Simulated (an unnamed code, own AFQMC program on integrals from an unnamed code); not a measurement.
**C− (doublet): AFQMC on the coupled-cluster ladder, aug-cc-pVDZ**

Aim: compute C− (doublet) with auxiliary-field quantum Monte Carlo on the same integrals as coupled cluster, and set the energies side by side.

The runs use the unnamed code, Gaussian basis, and an in-house AFQMC program on its integrals; all values are calculated; aug-cc-pVDZ, frozen cores.

To be run: Full CI; PBE (unrestricted); r2SCAN (unrestricted); PBE0 (unrestricted); B3LYP (unrestricted); wB97M-V (unrestricted); B2PLYP (unrestricted); CCSD(T) on UHF; CCSDT(Q) on UHF; CCSDTQ on UHF; Phaseless AFQMC, CISD trial on UHF; Free-projection AFQMC, CISD trial on UHF; Free-projection AFQMC, CISD trial on UHF.

4 further runs of the same task are left out: 4 that didn't finish.

### Step 1. The atom

A free atom, in its lowest state of this spin that the program finds.

1 atom, charge -1, spin multiplicity 2.

### Step 2. Full CI

File in.yaml:

```yaml
crystal:
  periodic: [false, false, false]
  atoms:
    - {symbol: C, position_ang: [0.000000, 0.000000, 0.000000]}
basis:
  gaussian: {orbitals: aug-cc-pVDZ}
total_charge: -1
magnetization: {spin_polarized: false, initial_magnetization: 1}
correlation: {method: fci, electrons: outside_noble_gas}
```

Run with:

```
$ dft run in.yaml --threads 1 --pin off --events-out ev --progress --plain --max-ram 1382MiB
```

Output:

```text
Functional definition: HF
  name "HF"
  cite "Fock, Z. Phys. 61, 126 (1930) doi:10.1007/BF01340294"
  parent pbe
  exchange = exact_x
  correlation = 0
177 factors; integrals over basis functions are off by at most 3.4e-8 eV
mean field evaluation 1: about -1014.8266 eV, gradient 3.0e1 eV
mean field evaluation 2: about -1014.8284 eV, gradient 3.0e1 eV
mean field evaluation 4: about -1023.4525 eV, gradient 6.9e0 eV
mean field evaluation 8: about -1023.6478 eV, gradient 2.8e-1 eV
mean field evaluation 16: about -1022.8281 eV, gradient 8.5e0 eV
mean field evaluation 32: about -1023.6508 eV, gradient 8.0e-7 eV
mean field evaluation 64: about -1021.4495 eV, gradient 4.4e0 eV
mean field evaluation 96: about -1023.6508 eV, gradient 1.0e-4 eV
mean field evaluation 128: about -1023.6472 eV, gradient 3.4e-1 eV
mean field -1023.65083845 eV, -37.6184744577 hartree, gradient 2.9e-6 eV, S^2 0.750000; 9 other end points of the search recorded, 0 dependent functions left out
mean field evaluation 160: about -1022.3113 eV, gradient 1.5e1 eV
unrestricted determinant -1025.06459111 eV, -37.6704289094 hartree, S^2 1.7721
1 core orbitals not correlated: weight in the atoms' cores, before any rotation towards them, 1.000 or more for the frozen orbitals, at most 0.000 for the correlated occupied ones
reference -1023.65083845 eV, -37.6184744577 hartree; 3, 2 occupied and 19, 20 virtual orbitals, 177 factors
state -1027.36526629 eV, -37.7549771630 hartree
Total energy: -1027.36526629 eV, -37.7549771630 hartree
```

Wall time 2.2 s (1 thread of Intel Xeon Platinum 8375C at 2.90GHz (Ice Lake), shared host).

From the report: 44,523 determinants, symmetry Au.

### Step 3. PBE (unrestricted)

File in.yaml:

```yaml
crystal:
  periodic: [false, false, false]
  atoms:
    - {symbol: C, position_ang: [0.000000, 0.000000, 0.000000]}
basis:
  gaussian: {orbitals: aug-cc-pVDZ}
total_charge: -1
magnetization: {spin_polarized: true, initial_magnetization: 1}
hamiltonian: {xc: {name: PBE}}
output: {orbitals: {seedname: orbitals}}
```

Launched as before.

Output:

```text
Functional definition: PBE
  name "PBE"
  cite "Perdew, Burke & Ernzerhof, Phys. Rev. Lett. 77, 3865 (1996) doi:10.1103/PhysRevLett.77.3865"
  parent pbe
  parameter kappa = 0.804
  parameter beta = 0.06672455060314922
  exchange = pbe_x(kappa = kappa, mu = beta*pi^2/3)
  correlation = pbe_c(beta = beta)
192 factors; their error is unknown
mean field evaluation 1: about -1018.6959 eV, gradient 2.9e1 eV
mean field evaluation 2: about -1014.6332 eV, gradient 3.9e1 eV
mean field evaluation 4: about -1028.0446 eV, gradient 4.5e0 eV
mean field evaluation 8: about -1028.2272 eV, gradient 2.2e0 eV
mean field evaluation 16: about -1029.2976 eV, gradient 3.1e-3 eV
mean field evaluation 32: about -1028.0715 eV, gradient 4.3e0 eV
mean field evaluation 64: about -1028.0794 eV, gradient 4.6e0 eV
mean field evaluation 96: about -1028.4455 eV, gradient 1.1e0 eV
mean field evaluation 128: about -1029.2929 eV, gradient 1.2e-1 eV
mean field -1029.29307304 eV, -37.8258227543 hartree, gradient 6.6e-5 eV, S^2 1.756275; 7 other end points of the search recorded, 0 dependent functions left out
reference -1029.29309936 eV, -37.8258237215 hartree; 4, 3 occupied and 19, 20 virtual orbitals, 192 factors
Total energy: -1029.29309936 eV, -37.8258237215 hartree
```

Run time: 1.2 s. Hardware: 1 thread of Intel Xeon Platinum 8375C at 2.90GHz (Ice Lake), shared host.

From the report: ⟨S²⟩ of the determinant 1.756 (pure doublet: 0.75). The determinant is far from a pure spin state, so its energy mixes those of several spin states (harmless only where they are near-degenerate, as at dissociation).

### Step 4. r2SCAN (unrestricted)

in.yaml, as its differences from that of step 3:

```diff
@@ -8,3 +8,2 @@
 magnetization: {spin_polarized: true, initial_magnetization: 1}
-hamiltonian: {xc: {name: PBE}}
-output: {orbitals: {seedname: orbitals}}
+hamiltonian: {xc: {name: r2SCAN}}
```

The command is unchanged.

Output:

```text
Functional definition: r2SCAN
  name "r2SCAN"
  cite "Furness, Kaplan, Ning, Perdew & Sun, J. Phys. Chem. Lett. 11, 8208 (2020) doi:10.1021/acs.jpclett.0c02405"
  cite "Furness, Kaplan, Ning, Perdew & Sun, J. Phys. Chem. Lett. 11, 9248 (2020) doi:10.1021/acs.jpclett.0c03077"
  parent r2scan
  parameter k0 = 0.174
  parameter k1 = 0.065
  parameter a1 = 4.9479
  exchange = r2scan_x(k0 = k0, k1 = k1, a1 = a1)
  correlation = r2scan_c
192 factors; their error is unknown
mean field evaluation 1: about -1022.7743 eV, gradient 2.4e1 eV
mean field evaluation 2: about -1021.8757 eV, gradient 3.1e1 eV
mean field evaluation 4: about -1030.1987 eV, gradient 6.6e-1 eV
mean field evaluation 8: about -1030.1993 eV, gradient 3.8e-2 eV
mean field evaluation 16: about -1022.7743 eV, gradient 2.4e1 eV
mean field evaluation 32: about -1030.1993 eV, gradient 9.3e-4 eV
mean field -1030.19933842 eV, -37.8591273927 hartree, gradient 2.3e-5 eV, S^2 1.763513; 4 other end points of the search recorded, 0 dependent functions left out
reference -1030.19935783 eV, -37.8591281059 hartree; 4, 3 occupied and 19, 20 virtual orbitals, 192 factors
Total energy: -1030.19935783 eV, -37.8591281059 hartree
```

It took 1.2 s on 1 thread of Intel Xeon Platinum 8375C at 2.90GHz (Ice Lake), shared host.

From the report: ⟨S²⟩ of the determinant 1.764 (pure doublet: 0.75). The determinant is far from a pure spin state, so its energy mixes those of several spin states (harmless only where they are near-degenerate, as at dissociation).

### Step 5. PBE0 (unrestricted)

in.yaml, as its differences from that of step 4:

```diff
@@ -8,2 +8,3 @@
 magnetization: {spin_polarized: true, initial_magnetization: 1}
-hamiltonian: {xc: {name: r2SCAN}}
+hamiltonian: {xc: {name: PBE0}}
+output: {orbitals: {seedname: orbitals}}
```

Same command.

Output:

```text
Functional definition: PBE0
  name "PBE0"
  cite "Adamo & Barone, J. Chem. Phys. 110, 6158 (1999) doi:10.1063/1.478522"
  cite "Perdew, Burke & Ernzerhof, Phys. Rev. Lett. 77, 3865 (1996) doi:10.1103/PhysRevLett.77.3865"
  parent pbe
  parameter a = 0.25
  parameter kappa = 0.804
  parameter beta = 0.06672455060314922
  exchange = (1 - a)*pbe_x(kappa = kappa, mu = beta*pi^2/3) + a*exact_x
  correlation = pbe_c(beta = beta)
192 factors; their error is unknown
mean field evaluation 1: about -1020.9008 eV, gradient 2.5e1 eV
mean field evaluation 2: about -1020.1101 eV, gradient 3.1e1 eV
mean field evaluation 4: about -1028.2708 eV, gradient 1.1e0 eV
mean field evaluation 8: about -1028.2828 eV, gradient 4.3e-2 eV
mean field evaluation 16: about -1028.4650 eV, gradient 1.2e0 eV
mean field evaluation 32: about -1028.2828 eV, gradient 5.7e-4 eV
mean field -1029.36125802 eV, -37.8283285061 hartree, gradient 5.1e-5 eV, S^2 1.758642; 4 other end points of the search recorded, 0 dependent functions left out
reference -1029.36127580 eV, -37.8283291595 hartree; 4, 3 occupied and 19, 20 virtual orbitals, 192 factors
Total energy: -1029.36127580 eV, -37.8283291595 hartree
```

Wall time 0.6 s (1 thread of Intel Xeon Platinum 8375C at 2.90GHz (Ice Lake), shared host).

From the report: ⟨S²⟩ of the determinant 1.759 (pure doublet: 0.75). The determinant is far from a pure spin state, so its energy mixes those of several spin states (harmless only where they are near-degenerate, as at dissociation).

### Step 6. B3LYP (unrestricted)

in.yaml, as its differences from that of step 5:

```diff
@@ -8,3 +8,2 @@
 magnetization: {spin_polarized: true, initial_magnetization: 1}
-hamiltonian: {xc: {name: PBE0}}
-output: {orbitals: {seedname: orbitals}}
+hamiltonian: {xc: {name: B3LYP}}
```

Same command.

Output:

```text
Functional definition: B3LYP
  name "B3LYP"
  cite "Stephens, Devlin, Chabalowski & Frisch, J. Phys. Chem. 98, 11623 (1994) doi:10.1021/j100096a001"
  cite "Becke, Phys. Rev. A 38, 3098 (1988) doi:10.1103/PhysRevA.38.3098"
  cite "Lee, Yang & Parr, Phys. Rev. B 37, 785 (1988) doi:10.1103/PhysRevB.37.785"
  cite "Vosko, Wilk & Nusair, Can. J. Phys. 58, 1200 (1980) doi:10.1139/p80-159"
  parameter a0 = 0.2
  parameter ax = 0.72
  parameter ac = 0.81
  exchange = (1 - a0 - ax)*slater_x + ax*b88_x + a0*exact_x
  correlation = (1 - ac)*vwn_rpa_c + ac*lyp_c
192 factors; their error is unknown
mean field evaluation 1: about -1021.7918 eV, gradient 2.6e1 eV
mean field evaluation 2: about -1020.1200 eV, gradient 3.4e1 eV
mean field evaluation 4: about -1029.9403 eV, gradient 1.1e0 eV
mean field evaluation 8: about -1029.9495 eV, gradient 1.2e-2 eV
mean field evaluation 16: about -1030.1079 eV, gradient 1.1e0 eV
mean field evaluation 32: about -1029.9495 eV, gradient 1.3e-3 eV
mean field evaluation 64: about -1030.8801 eV, gradient 2.2e-5 eV
mean field -1030.88015457 eV, -37.8841469247 hartree, gradient 1.5e-5 eV, S^2 1.756376; 5 other end points of the search recorded, 0 dependent functions left out
reference -1030.88030240 eV, -37.8841523575 hartree; 4, 3 occupied and 19, 20 virtual orbitals, 192 factors
Total energy: -1030.88030240 eV, -37.8841523575 hartree
```

Run time: 0.93 s. Hardware: 1 thread of Intel Xeon Platinum 8375C at 2.90GHz (Ice Lake), shared host.

From the report: ⟨S²⟩ of the determinant 1.756 (pure doublet: 0.75). The determinant is far from a pure spin state, so its energy mixes those of several spin states (harmless only where they are near-degenerate, as at dissociation).

### Step 7. wB97M-V (unrestricted)

in.yaml, as its differences from that of step 6:

```diff
@@ -8,2 +8,3 @@
 magnetization: {spin_polarized: true, initial_magnetization: 1}
-hamiltonian: {xc: {name: B3LYP}}
+hamiltonian: {xc: {name: wB97M-V}}
+output: {orbitals: {seedname: orbitals}}
```

Launched as before.

Output:

```text
Functional definition: wB97M-V
  name "wB97M-V"
  cite "Mardirossian & Head-Gordon, J. Chem. Phys. 144, 214110 (2016) doi:10.1063/1.4952647"
  cite "Becke, J. Chem. Phys. 107, 8554 (1997) doi:10.1063/1.475007"
  cite "Vydrov & Van Voorhis, J. Chem. Phys. 133, 244103 (2010) doi:10.1063/1.3521275"
  # Of w^i u^j: cxij and so on, Table III.
  parameter omega = 0.3/bohr
  parameter cx = 0.15
  parameter cx01 = 1.007
  parameter cx10 = 0.259
  parameter css00 = 0.443
  parameter css04 = -1.437
  parameter css10 = -4.535
  parameter css20 = -3.390
  parameter css43 = 4.278
  parameter cos00 = 1.000
  parameter cos10 = 1.358
  parameter cos20 = 2.924
  parameter cos21 = -8.812
  parameter cos60 = -1.390
  parameter cos61 = 9.142
  parameter b = 6.0
  parameter c = 0.01
  gx(w, u) = 1 - cx + cx01*u + cx10*w
  gss(w, u) = css00 + css04*u^4 + css10*w + css20*w^2 + css43*w^4*u^3
  gos(w, u) = cos00 + cos10*w + (cos20 + cos21*u)*w^2 + (cos60 + cos61*u)*w^6
  exchange = spin_sum(e_x_unif_sr(omega)*gx(b97_w, b97_u_x)) + cx*exact_x_sr(omega) + exact_x_lr(omega)
  correlation = spin_sum(e_c_pw_mod_same_spin*gss(b97_w, b97_u_same))
      + integral(e_c_pw_mod_opposite_spin*gos(b97_w_opposite, b97_u_opposite)) + vv10(b, c)
192 factors; their error is unknown
55 factors; integrals over basis functions are off by at most 7.9e-6 eV
mean field evaluation 1: about -1022.7351 eV, gradient 2.3e1 eV
mean field evaluation 2: about -1025.6189 eV, gradient 2.3e1 eV
mean field evaluation 4: about -1029.4513 eV, gradient 5.3e-1 eV
mean field evaluation 8: about -1029.4513 eV, gradient 1.3e-1 eV
mean field evaluation 16: about -1029.4515 eV, gradient 9.3e-5 eV
mean field evaluation 32: about -1028.8229 eV, gradient 5.2e0 eV
mean field -1030.09306411 eV, -37.8552218839 hartree, gradient 6.1e-5 eV, S^2 1.753053; 7 other end points of the search recorded, 0 dependent functions left out
reference -1030.09308926 eV, -37.8552228083 hartree; 4, 3 occupied and 19, 20 virtual orbitals, 192 factors
Total energy: -1030.09308926 eV, -37.8552228083 hartree
```

Run time: 1.5 s. Hardware: 1 thread of Intel Xeon Platinum 8375C at 2.90GHz (Ice Lake), shared host.

From the report: ⟨S²⟩ of the determinant 1.753 (pure doublet: 0.75). The determinant is far from a pure spin state, so its energy mixes those of several spin states (harmless only where they are near-degenerate, as at dissociation).

### Step 8. B2PLYP (unrestricted)

in.yaml, as its differences from that of step 7:

```diff
@@ -8,3 +8,3 @@
 magnetization: {spin_polarized: true, initial_magnetization: 1}
-hamiltonian: {xc: {name: wB97M-V}}
-output: {orbitals: {seedname: orbitals}}
+hamiltonian: {xc: {name: B2PLYP}}
+correlation: {electrons: outside_noble_gas}
```

Launched as before.

Output:

```text
Functional definition: B2PLYP
  name "B2PLYP"
  cite "Grimme, J. Chem. Phys. 124, 034108 (2006) doi:10.1063/1.2148954"
  cite "Becke, Phys. Rev. A 38, 3098 (1988) doi:10.1103/PhysRevA.38.3098"
  cite "Lee, Yang & Parr, Phys. Rev. B 37, 785 (1988) doi:10.1103/PhysRevB.37.785"
  parameter a = 0.53
  parameter c = 0.27
  exchange = (1 - a)*b88_x + a*exact_x
  correlation = (1 - c)*lyp_c + c*(mp2_os + mp2_ss)
122 factors; integrals over basis functions are off by at most 8.2e-5 eV
mean field evaluation 1: about -1020.6607 eV, gradient 2.3e1 eV
mean field evaluation 2: about -1020.6223 eV, gradient 2.3e1 eV
mean field evaluation 4: about -1027.5936 eV, gradient 5.6e0 eV
mean field evaluation 8: about -1027.8168 eV, gradient 9.6e-2 eV
mean field evaluation 16: about -1027.8174 eV, gradient 1.4e-4 eV
mean field evaluation 32: about -1028.8700 eV, gradient 2.4e-6 eV
mean field evaluation 64: about -1028.8700 eV, gradient 5.6e-4 eV
mean field -1028.86997859 eV, -37.8102743200 hartree, gradient 2.6e-6 eV, S^2 1.761074; 6 other end points of the search recorded, 0 dependent functions left out
1 core orbitals not correlated: weight in the atoms' cores, before any rotation towards them, 1.000 or more for the frozen orbitals, at most 0.000 for the correlated occupied ones
reference -1028.87006368 eV, -37.8102774469 hartree; 3, 2 occupied and 19, 20 virtual orbitals, 122 factors
second order -2.70997826 eV of doubles, -0.00000000 eV of singles
Total energy: -1029.60175781 eV, -37.8371667102 hartree
```

It took 0.84 s on 1 thread of Intel Xeon Platinum 8375C at 2.90GHz (Ice Lake), shared host.

From the report: ⟨S²⟩ of the determinant 1.761 (pure doublet: 0.75). The determinant is far from a pure spin state, so its energy mixes those of several spin states (harmless only where they are near-degenerate, as at dissociation).

### Step 9. CCSD(T) on UHF

in.yaml, as its differences from that of step 8:

```diff
@@ -8,3 +8,2 @@
 magnetization: {spin_polarized: true, initial_magnetization: 1}
-hamiltonian: {xc: {name: B2PLYP}}
-correlation: {electrons: outside_noble_gas}
+correlation: {method: ccsd_t, electrons: outside_noble_gas, hamiltonian_folder: ham}
```

The command is unchanged.

Output:

```text
Functional definition: HF
  name "HF"
  cite "Fock, Z. Phys. 61, 126 (1930) doi:10.1007/BF01340294"
  parent pbe
  exchange = exact_x
  correlation = 0
122 factors; integrals over basis functions are off by at most 8.2e-5 eV
mean field evaluation 1: about -1017.2696 eV, gradient 2.1e1 eV
mean field evaluation 2: about -1017.2743 eV, gradient 2.1e1 eV
mean field evaluation 4: about -1023.6778 eV, gradient 3.6e0 eV
mean field evaluation 8: about -1023.8227 eV, gradient 3.5e-1 eV
mean field evaluation 16: about -1023.8578 eV, gradient 3.7e-2 eV
mean field evaluation 32: about -1024.0284 eV, gradient 1.1e0 eV
mean field evaluation 64: about -1023.8580 eV, gradient 6.7e-4 eV
mean field evaluation 96: about -1025.0646 eV, gradient 3.4e-2 eV
mean field evaluation 128: about -1018.8306 eV, gradient 1.6e1 eV
mean field evaluation 160: about -1018.8005 eV, gradient 1.9e1 eV
mean field evaluation 192: about -1025.0646 eV, gradient 2.1e-4 eV
mean field evaluation 224: about -1023.0361 eV, gradient 6.0e0 eV
mean field evaluation 256: about -1024.6118 eV, gradient 2.7e0 eV
mean field evaluation 288: about -1023.8580 eV, gradient 1.0e-3 eV
mean field evaluation 320: about -1023.8580 eV, gradient 4.7e-3 eV
mean field evaluation 352: about -1025.0576 eV, gradient 2.9e-1 eV
mean field evaluation 384: about -1023.7567 eV, gradient 4.1e-1 eV
mean field evaluation 416: about -1023.8580 eV, gradient 6.3e-3 eV
mean field evaluation 448: about -1021.8213 eV, gradient 1.4e0 eV
mean field evaluation 480: about -1023.4111 eV, gradient 2.4e0 eV
mean field evaluation 512: about -1020.2320 eV, gradient 5.5e0 eV
mean field evaluation 544: about -1022.1767 eV, gradient 3.7e-3 eV
mean field evaluation 576: about -1021.7881 eV, gradient 6.2e0 eV
mean field evaluation 608: about -1019.3148 eV, gradient 1.4e1 eV
mean field evaluation 640: about -1020.0392 eV, gradient 1.3e1 eV
mean field evaluation 672: about -1019.0487 eV, gradient 1.3e1 eV
mean field evaluation 704: about -1025.0646 eV, gradient 7.3e-4 eV
mean field evaluation 736: about -1023.7578 eV, gradient 3.5e0 eV
mean field evaluation 768: about -1023.8580 eV, gradient 1.1e-2 eV
mean field evaluation 800: about -1023.8577 eV, gradient 4.0e-2 eV
mean field evaluation 832: about -1021.7439 eV, gradient 9.9e-3 eV
mean field evaluation 864: about -1021.7439 eV, gradient 8.0e-3 eV
mean field evaluation 896: about -1021.7439 eV, gradient 6.1e-3 eV
mean field evaluation 928: about -1023.8472 eV, gradient 2.2e-1 eV
mean field evaluation 960: about -1023.7269 eV, gradient 8.8e0 eV
mean field evaluation 992: about -1023.8580 eV, gradient 1.7e-2 eV
mean field evaluation 1024: about -1023.8476 eV, gradient 3.0e-1 eV
mean field evaluation 1056: about -1023.8386 eV, gradient 4.9e-1 eV
mean field evaluation 1088: about -1025.0196 eV, gradient 6.9e-1 eV
mean field evaluation 1120: about -1023.8580 eV, gradient 1.0e-3 eV
mean field evaluation 1152: about -1023.7722 eV, gradient 1.9e0 eV
mean field evaluation 1184: about -1023.8580 eV, gradient 1.8e-2 eV
mean field -1025.06459040 eV, -37.6704288834 hartree, gradient 1.7e-6 eV, S^2 1.772064; 13 other end points of the search recorded, 0 dependent functions left out
determinant -1025.06459040 eV, -37.6704288834 hartree, with singles and doubles -1027.90442044 eV, -37.7747907127 hartree
determinant -1022.17672280 eV, -37.5643017066 hartree, with singles and doubles -1024.60726540 eV, -37.6536224998 hartree
determinant -1021.79764117 eV, -37.5503707137 hartree, with singles and doubles -1024.32790912 eV, -37.6433563456 hartree
determinant -1021.74391475 eV, -37.5483963043 hartree, with singles and doubles -1023.90489642 eV, -37.6278109156 hartree
determinant -1023.85799643 eV, -37.6260873728 hartree, with singles and doubles -1026.99082325 eV, -37.7412166350 hartree
1 core orbitals not correlated: weight in the atoms' cores, before any rotation towards them, 1.000 or more for the frozen orbitals, at most 0.000 for the correlated occupied ones
reference -1025.06459040 eV, -37.6704288834 hartree; 3, 2 occupied and 19, 20 virtual orbitals, 122 factors
second order -2.06086211 eV of doubles, -0.00000000 eV of singles
cycle   1  -2.84475775 eV  change   -4.9e-3 eV  update   7.5e-3
cycle   2  -2.85213525 eV  change   -7.4e-3 eV  update   6.0e-3
cycle   3  -2.86166660 eV  change   -9.5e-3 eV  update   4.5e-3
cycle   4  -2.87045375 eV  change   -8.8e-3 eV  update   3.2e-3
cycle   5  -2.88051690 eV  change   -1.0e-2 eV  update   1.6e-3
cycle   6  -2.88405188 eV  change   -3.5e-3 eV  update   7.2e-4
cycle   7  -2.88480582 eV  change   -7.5e-4 eV  update   3.5e-4
cycle   8  -2.88479832 eV  change    7.5e-6 eV  update   7.8e-5
cycle   9  -2.88481981 eV  change   -2.1e-5 eV  update   2.1e-5
cycle  10  -2.88482580 eV  change   -6.0e-6 eV  update   7.9e-6
cycle  11  -2.88482861 eV  change   -2.8e-6 eV  update   2.6e-6
perturbative correction -0.28436137 eV, -0.0104500875 hartree
WARN: the results are in doubt because among natural orbitals full CI differs from the method by +1.302 eV
Total energy: -1028.23378038 eV, -37.7868944671 hartree
In doubt: among natural orbitals full CI differs from the method by +1.302 eV
```

Run time: 1.3 s. Hardware: 1 thread of Intel Xeon Platinum 8375C at 2.90GHz (Ice Lake), shared host.

From the report: ⟨S²⟩ of the determinant 1.772 (pure doublet: 0.75); correlation -3.1692 eV; T1 0.023; largest double amplitude 0.18. The determinant is far from a pure spin state, so its energy mixes those of several spin states (harmless only where they are near-degenerate, as at dissociation). The program marks this result as in doubt; its last lines say why.

This run also writes the integrals to the folder ham.

(Part 1 of 2 ends here.)
